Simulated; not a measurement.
**TiAl3: convergence and cost**

This session on TiAl3 sets out to test the k-point mesh shifted by half a step.

Computed with an electronic-structure code (DFT PBEsol, scalar-relativistic, plane waves, PAW, unless a step's input says otherwise).

2 further runs of the same task are left out: 1 for a known fault of the program, 1 set aside as unsound or not needed. Runs told in other sessions of the task aren't counted.

## 1. Starting point

The structure is orthorhombic, space group Pmm2 (No. 25). The conventional cell has a = 2.840 Å, b = 4.681 Å, c = 4.901 Å, α = 90.00°, β = 90.00°, γ = 90.00°. Around Ti (site symmetry mm2) lie 10 Al at 2.83 to 2.85 Å and 2 Ti at 2.84 Å. Al (site symmetry mm2) has 4 Ti at 2.83 to 2.84 Å and 8 Al at 2.84 to 2.86 Å in its first shell of neighbours. Around Al (site symmetry mm2) lie 8 Al at 2.81 to 2.86 Å and 4 Ti at 2.85 Å. Around Al (site symmetry mm2) lie 10 Al at 2.81 to 2.86 Å and 2 Ti at 2.85 Å.

As a file:

```
Ti Al
1.0
     2.83968    0.00000    0.00000
     0.00000    4.68126    0.00000
     0.00000    0.00000    4.90074
Ti Al
1 3
Cartesian
  0.0000 2.3406 0.8131
  1.4198 2.3406 3.2701
  1.4198 0.0000 1.6217
  0.0000 0.0000 4.0965
```

The structure comes from the Materials Project (structure only); it is used as listed.

## 2. The base run, which the others are set against

input.yaml reads:

```yaml
crystal:
  lattice:
    - [2.839677, 0.0, 0.0]
    - [0.0, 4.681264, 0.0]
    - [0.0, 0.0, 4.900742]
  atoms:
    - { symbol: Ti, position: [0.0, 0.5, 0.165916] }
    - { symbol: Al, position: [0.5, 0.5, 0.667271] }
    - { symbol: Al, position: [0.5, 0.0, 0.330912] }
    - { symbol: Al, position: [0.0, 0.0, 0.8359] }
basis:
  ecutwfc: 420
kpoints:
  mp_grid: { grid: [14, 10, 10] }
hamiltonian:
  xc: pbesol
scf:
  occupations: { method: gaussian, width: 0.1 }
output:
  forces: true
  stress: true
  eigenvalues: true
  populations: true
  write_density: true
  write_potential: true
  elf: true
  volumetric_format: npy
```


## 3. K-point mesh shifted by half a step set to 10×6×6

input.yaml: that of step 2 with these lines changed.

```diff
@@ -13,3 +13,3 @@
 kpoints:
-  mp_grid: { grid: [14, 10, 10] }
+  mp_grid: { grid: [10, 6, 6], shift: [0.5, 0.5, 0.5] }
 hamiltonian:
@@ -22,6 +22 @@
   eigenvalues: true
-  populations: true
-  write_density: true
-  write_potential: true
-  elf: true
-  volumetric_format: npy
```

Command:

```sh
$ dft run input.yaml --threads 1 --pin off --max-ram 2560MiB --backend cpu --events-out ev --progress --plain --runs-dir out
```

Output, shortened:

```text
Warning: RAYON_NUM_THREADS=1 ignored (pool sized by the plan → 1); use --threads N
[...]
Pseudopotentials: kind: paw
Pseudopotential: Ti, paw, valence charge 12, recommended cutoff 420 eV (normal), Ti.paw
Pseudopotential: Al, paw, valence charge 3, recommended cutoff 420 eV (normal), Al.paw
Functional definition: PBEsol
[...]
Crystal: 4 atoms, lattice volume = 65.147 Å³
Basis set: ecut = 420 eV, 1279 PW (Γ), exchange–correlation on 40×64×72 points (8 copies of the dense FFT grid, shifted against one another)
Bands: 15, of which v1, the nominal top of the filled ones, is band 11 counted from 1 (10 counted from 0)
Symmetry: 4 space group operations
Space group: Pmm2 (ITA 25), of the structure as read, at distance tolerance 4.0e-5 Å
k-points: 45 of 360 (time reversal used)
[...]
SCF iter   1: F=—  HF=-4048.507417 eV  |F-HF|=—  |Δ(HF+E_count)|=         —  Δρ=4.07e-3  dr2=1.33e-2  ethr=1.77e-3  ⟨swp⟩=5.6  Hψ=3920  notcnv=0
[...]
SCF iter   6: F=-4048.504033 eV  HF=-4048.504033 eV  |F-HF|=6.02e-9  |Δ(HF+E_count)|=   2.30e-8  Δρ=3.07e-6  dr2=7.32e-9  ethr=4.03e-10  ⟨swp⟩=2.4  Hψ=2599  notcnv=0
[...]
SCF converged after 6 iterations
Free energy (F): -4048.504033 eV
[...]
E sigma→0 (E₀):  -4048.497423 eV
Entropy (-TS):   -0.013219 eV (-3.305 meV/atom)
Fermi energy:    9.278099 eV
[...]
--- Forces (eV/Å), atoms counted from 1 ---
  atom   1  Ti     0.00000000     0.00000000    -0.05776999
  atom   2  Al     0.00000000     0.00000000     0.01767936
  atom   3  Al     0.00000000     0.00000000    -0.02163842
  atom   4  Al     0.00000000     0.00000000     0.06171497
[...]
--- Stress (GPa, compression-positive) ---
       -3.084699       0.000000       0.000000
        0.000000      -2.263728       0.000000
        0.000000       0.000000      -1.982325
  P = ⅓ Tr σ = -2.4436 GPa (-24.436 kbar)
--- Band table (eV; the first three rows and the last of 45) ---
  k-point 0: bands = ["-46.9888", "-23.4309", "-23.4195", "-23.0661", "-0.7084", "3.9053", "5.1001", "6.0786", "7.3172", "8.4060", "8.9070", "11.3514", "11.4224", "11.8328", "12.0133"]
[...]
```

Wall time 3.8 s (1 thread of Oxide Virtual Turin-like (Zen 5), shared host); peak memory 0.38 GiB.

Read-out: -1012.1244 eV/atom at zero smearing, pressure -2.44 GPa, largest force 0.062 eV/Å and no gap on the mesh.

## 4. K-point mesh shifted by half a step: 12×8×8

input.yaml: that of step 3 with these lines changed.

```diff
@@ -13,3 +13,3 @@
 kpoints:
-  mp_grid: { grid: [10, 6, 6], shift: [0.5, 0.5, 0.5] }
+  mp_grid: { grid: [12, 8, 8], shift: [0.5, 0.5, 0.5] }
 hamiltonian:
```

Command:

```sh
$ dft run input.yaml --threads 1 --pin off --max-ram 2560MiB --backend cpu --events-out ev --progress --plain --runs-dir out
```

Output, shortened:

```text
Warning: RAYON_NUM_THREADS=1 ignored (pool sized by the plan → 1); use --threads N
[...]
[... 4 set-up lines as earlier in the session ...]
[...]
Crystal: 4 atoms, lattice volume = 65.147 Å³
Basis set: ecut = 420 eV, 1279 PW (Γ), exchange–correlation on 40×64×72 points (8 copies of the dense FFT grid, shifted against one another)
Bands: 15, of which v1, the nominal top of the filled ones, is band 11 counted from 1 (10 counted from 0)
[... 2 set-up lines as earlier in the session ...]
k-points: 96 of 768 (time reversal used)
[...]
SCF iter   1: F=—  HF=-4048.518410 eV  |F-HF|=—  |Δ(HF+E_count)|=         —  Δρ=4.13e-3  dr2=1.44e-2  ethr=1.77e-3  ⟨swp⟩=5.5  Hψ=8337  notcnv=0
[...]
SCF iter   6: F=-4048.514767 eV  HF=-4048.514767 eV  |F-HF|=3.17e-9  |Δ(HF+E_count)|=   2.21e-8  Δρ=3.15e-6  dr2=4.14e-9  ethr=3.42e-10  ⟨swp⟩=2.4  Hψ=5434  notcnv=0
[...]
SCF converged after 6 iterations
Free energy (F): -4048.514767 eV
[...]
E sigma→0 (E₀):  -4048.507868 eV
Entropy (-TS):   -0.013798 eV (-3.450 meV/atom)
Fermi energy:    9.256824 eV
[...]
--- Forces (eV/Å), atoms counted from 1 ---
  atom   1  Ti     0.00000000     0.00000000    -0.04152590
  atom   2  Al     0.00000000     0.00000000    -0.00252385
  atom   3  Al     0.00000000     0.00000000     0.00022692
  atom   4  Al     0.00000000     0.00000000     0.04379816
[...]
--- Stress (GPa, compression-positive) ---
       -3.793958       0.000000       0.000000
        0.000000      -1.789640       0.000000
        0.000000       0.000000      -1.767340
  P = ⅓ Tr σ = -2.4503 GPa (-24.503 kbar)
--- Band table (eV; the first three rows and the last of 96) ---
  k-point 0: bands = ["-46.9893", "-23.4249", "-23.4191", "-23.0706", "-0.7608", "4.0210", "5.2760", "5.9052", "7.0918", "8.4561", "8.8974", "11.4197", "11.4747", "11.8860", "12.0656"]
[...]
```

Wall time 6.3 s (1 thread of Oxide Virtual Turin-like (Zen 5), shared host); peak memory 0.43 GiB.

Result: -1012.1270 eV/atom at zero smearing, pressure -2.45 GPa, largest force 0.044 eV/Å and no gap on the mesh.

## 5. K-point mesh shifted by half a step set to 14×8×8

input.yaml: that of step 4 with these lines changed.

```diff
@@ -13,3 +13,3 @@
 kpoints:
-  mp_grid: { grid: [12, 8, 8], shift: [0.5, 0.5, 0.5] }
+  mp_grid: { grid: [14, 8, 8], shift: [0.5, 0.5, 0.5] }
 hamiltonian:
```

Command:

```sh
$ dft run input.yaml --threads 1 --pin off --max-ram 2560MiB --backend cpu --events-out ev --progress --plain --runs-dir out
```

Output, shortened:

```text
Warning: RAYON_NUM_THREADS=1 ignored (pool sized by the plan → 1); use --threads N
[...]
[... 4 set-up lines as earlier in the session ...]
[...]
Crystal: 4 atoms, lattice volume = 65.147 Å³
Basis set: ecut = 420 eV, 1279 PW (Γ), exchange–correlation on 40×64×72 points (8 copies of the dense FFT grid, shifted against one another)
Bands: 15, of which v1, the nominal top of the filled ones, is band 11 counted from 1 (10 counted from 0)
[... 2 set-up lines as earlier in the session ...]
k-points: 112 of 896 (time reversal used)
[...]
SCF iter   1: F=—  HF=-4048.511321 eV  |F-HF|=—  |Δ(HF+E_count)|=         —  Δρ=4.08e-3  dr2=1.44e-2  ethr=1.77e-3  ⟨swp⟩=5.6  Hψ=9731  notcnv=0
[...]
SCF iter   6: F=-4048.507626 eV  HF=-4048.507626 eV  |F-HF|=3.18e-9  |Δ(HF+E_count)|=   2.41e-8  Δρ=3.16e-6  dr2=4.49e-9  ethr=3.63e-10  ⟨swp⟩=2.4  Hψ=6423  notcnv=0
[...]
SCF converged after 6 iterations
Free energy (F): -4048.507626 eV
[...]
E sigma→0 (E₀):  -4048.500804 eV
Entropy (-TS):   -0.013644 eV (-3.411 meV/atom)
Fermi energy:    9.257167 eV
[...]
--- Forces (eV/Å), atoms counted from 1 ---
  atom   1  Ti     0.00000000     0.00000000    -0.04288674
  atom   2  Al     0.00000000     0.00000000    -0.00263170
  atom   3  Al     0.00000000     0.00000000    -0.00109380
  atom   4  Al     0.00000000     0.00000000     0.04658961
[...]
--- Stress (GPa, compression-positive) ---
       -3.693194       0.000000       0.000000
        0.000000      -1.790804       0.000000
        0.000000       0.000000      -1.798732
  P = ⅓ Tr σ = -2.4276 GPa (-24.276 kbar)
--- Band table (eV; the first three rows and the last of 112) ---
  k-point 0: bands = ["-46.9884", "-23.4249", "-23.4197", "-23.0647", "-0.7698", "4.0132", "5.2686", "5.8986", "7.0836", "8.4511", "8.8946", "11.4558", "11.5107", "11.8620", "12.0327"]
[...]
```

Wall time 10 s (1 thread of Oxide Virtual Turin-like (Zen 5), shared host); peak memory 0.46 GiB.

Read-out: -1012.1252 eV/atom at zero smearing, pressure -2.43 GPa, largest force 0.047 eV/Å and no gap on the mesh.

## 6. The sweep of the k-point mesh shifted by half a step side by side

Energies are per atom, extrapolated to zero smearing, and count from the base run (14×10×10 mesh through Γ, Gaussian smearing of 0.1 eV). Pressure is positive in compression.

```tsv
shifted mesh	ΔE (meV/atom)	pressure (GPa)	largest change of a force component (eV/Å)	irreducible points	SCF cycles	CPU time
10×6×6	1.74	-2.44	0.020	45	6	3.8 s
12×8×8	-0.87	-2.45	0.006	96	6	6.3 s
14×8×8	0.89	-2.43	0.005	112	6	10 s
```

Times: CPU seconds on a shared machine, a rough guide.

## 7. Summary of results

| quantity | value |
| --- | --- |
| largest energy shift, k-point mesh shifted by half a step | 1.74 meV/atom at 10×6×6 |

**Reading.** The densest shifted mesh lands 0.89 meV/atom from the base run.
